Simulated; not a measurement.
Program: an electronic-structure code.

Input file:

```yaml
accuracy: low
crystal:
  lattice:
    - [-4.1946138416, -2.756614692, 3.3192514856]
    - [4.7774331694, -3.022569813, 3.9085708396]
    - [0.0610857672, 5.5938320636, 3.4669989851]
  atoms:
    - { symbol: H, position: [0.27829146, 0.51118266, 0.48056819] }
    - { symbol: H, position: [0.50226538, 0.39800889, 0.53377412] }
    - { symbol: H, position: [0.45623423, 0.52799873, 0.33585096] }
    - { symbol: Cl, position: [0.00464058, 0.04185611, 0.0081747] }
    - { symbol: O, position: [0.44312756, 0.52743046, 0.49313146] }
    - { symbol: H, position: [0.78866353, 1.01375596, 0.45865403] }
    - { symbol: H, position: [0.96717118, 0.81516522, 0.44302621] }
    - { symbol: H, position: [0.96169316, 0.99222007, 0.27061237] }
    - { symbol: Cl, position: [0.48288813, 0.51513831, 0.01342925] }
    - { symbol: O, position: [0.95199701, 0.96281012, 0.41763889] }
    - { symbol: H, position: [0.80295129, 0.47335662, 0.99609417] }
    - { symbol: H, position: [1.01560997, 0.31776638, 0.96872422] }
    - { symbol: H, position: [0.96998376, 0.50075002, 0.79723626] }
    - { symbol: Cl, position: [0.53188785, 0.11112179, 0.55305344] }
    - { symbol: O, position: [0.96590495, 0.46122405, 0.95107459] }
    - { symbol: H, position: [0.29730927, 0.9880268, 0.97420543] }
    - { symbol: H, position: [0.48663528, 0.8003502, 0.98185735] }
    - { symbol: H, position: [0.53060903, 0.99551525, 0.81357191] }
    - { symbol: Cl, position: [-0.0495298, 0.48829985, 0.51797628] }
    - { symbol: O, position: [0.45955532, 0.93958474, 0.93190401] }
basis:
  ecutwfc: 420.0
kpoints:
  mp_grid: { grid: [2, 2, 2] }
hamiltonian:
  xc: pbe
scf:
  occupations: { method: fermi_dirac, width: 0.05 }
  lower_state_search: "off"
  max_iter: 72
md:
  timestep: 0.5
  n_steps: 25
  ensemble: nve
  temperature: 1120.0
  initial_velocities: maxwell_boltzmann
  seed: 856168
  friction: 0.005
  temperature_schedule: [{ n_steps: 10, end_temperature: 100.0 }]
```

Launched with:

```bash
$ dft run input.yaml --threads 1 --pin off --max-ram 3072MiB --backend cpu --events-out ev --progress --plain --runs-dir out
```

Q: What does the program answer?

A: The program refused the input.

```
Error: invalid value for `md.friction`: only applies to ensemble: nvt_langevin or npt_langevin — drop it or switch ensemble
```

Time and hardware: the PBE dynamics run behind this (20 atoms in its input) lasted 0.03 s of wall time on one thread of Intel Xeon Platinum 8375C (Ice Lake). The host was shared, and the program was a development build.
